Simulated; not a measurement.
Runs of the program on ScSi2. The structure is hexagonal, space group P6/mmm (No. 191). The conventional cell has a = 3.660 Å, b = 3.660 Å, c = 3.870 Å, α = 90.00°, β = 90.00°, γ = 120.00°. Sc (site symmetry 6/mmm) has 12 Si at 2.87 Å as nearest neighbours. Si (site symmetry -6m2) is surrounded by 3 Si at 2.11 Å.

```csv
task,level,potentials or basis,spin,cell,cutoff (eV),smearing,driver,gap on the mesh (eV),pressure (GPa),moment (μB),relaxed volume (Å³/atom)
single point,rPW86-PBE,built-in PAW polarizable,off,as given,420,cold 0.15 eV,-,none,(b),-,-
projected density of states,BPBE,JTH PAW LDA,"collinear, ferromagnetic start",as given,1350,fermi-dirac 0.05 eV,-,none,25.5,0.00,-
single point,PBE,built-in PAW earlier set,off,as given,920,fermi-dirac 0.05 eV,-,none,25.1,-,-
single point,PBE,built-in PAW earlier set,off,as given,610,fermi-dirac 0.05 eV,-,none,25.1,-,-
relaxation of cell and atoms,exchange-only PBE,JTH PAW,"collinear, ferromagnetic start",relaxed,1350,methfessel-paxton 0.01 eV,-,-,0.0,0.00,19.97
single point,PBE,built-in PAW,off,as given,420,fermi-dirac 0.05 eV,-,none,25.1,-,-
projected density of states,rPW86-PBE+D4,built-in PAW,off,as given,420,fermi-dirac 0.15 eV,-,none,22.0,-,-
relaxation of cell and atoms,BPBE,PseudoDojo stringent,"collinear, ferromagnetic start",relaxed,1061,methfessel-paxton 0.1 eV,chain,-,0.0,0.00,(a)
```

Alike in all rows: k mesh 8 × 8 × 7.

Problem. Estimate the missing entries.

Solution. (a) 17.04; (b) 27.0.

Caveats: the potentials were made for another functional, which shifts forces and pressure (some runs); so large a pressure means that the cell lies far from this level's equilibrium, or that cutoff or potentials fall short (some runs); the PAW data sets come from PBE, with cores solved anew for the run's functional, which leaves a small shift of forces and pressure (some runs); the density of states is complete only up to the lowest level of the last band computed (some runs); the volume moved by over 15 % (some runs); the plane-wave basis is chosen anew once the cell has moved, so the energies of steps on either side of that aren't comparable (some runs); the volume moved by +33 % from the deposited cell, more than functionals usually miss (some runs).

A k mesh can miss the band edges.

A gap of «none» marks a metal or a gap under the smearing width.

Not every run made on this cell is shown here.

Time and hardware: 8 timed runs behind this (inputs of 3 atoms) needed 0.8 to 70 s of wall time each (median 2.3 s), on 2 threads of various AMD EPYC, Arm Neoverse and Intel Xeon processors. Among them: PBE single point (3 runs), 0.8 to 2.8 s each; rPW86-PBE single point, 1.7 s; BPBE cell relaxation, 58 s. Launch command of the longest: `dft run input.yaml --threads 2 --pin off --max-ram 5120MiB --backend cpu --events-out ev --progress --plain --runs-dir out`. Each time covers all that its run computed. The hosts were shared, and the program was a development build.
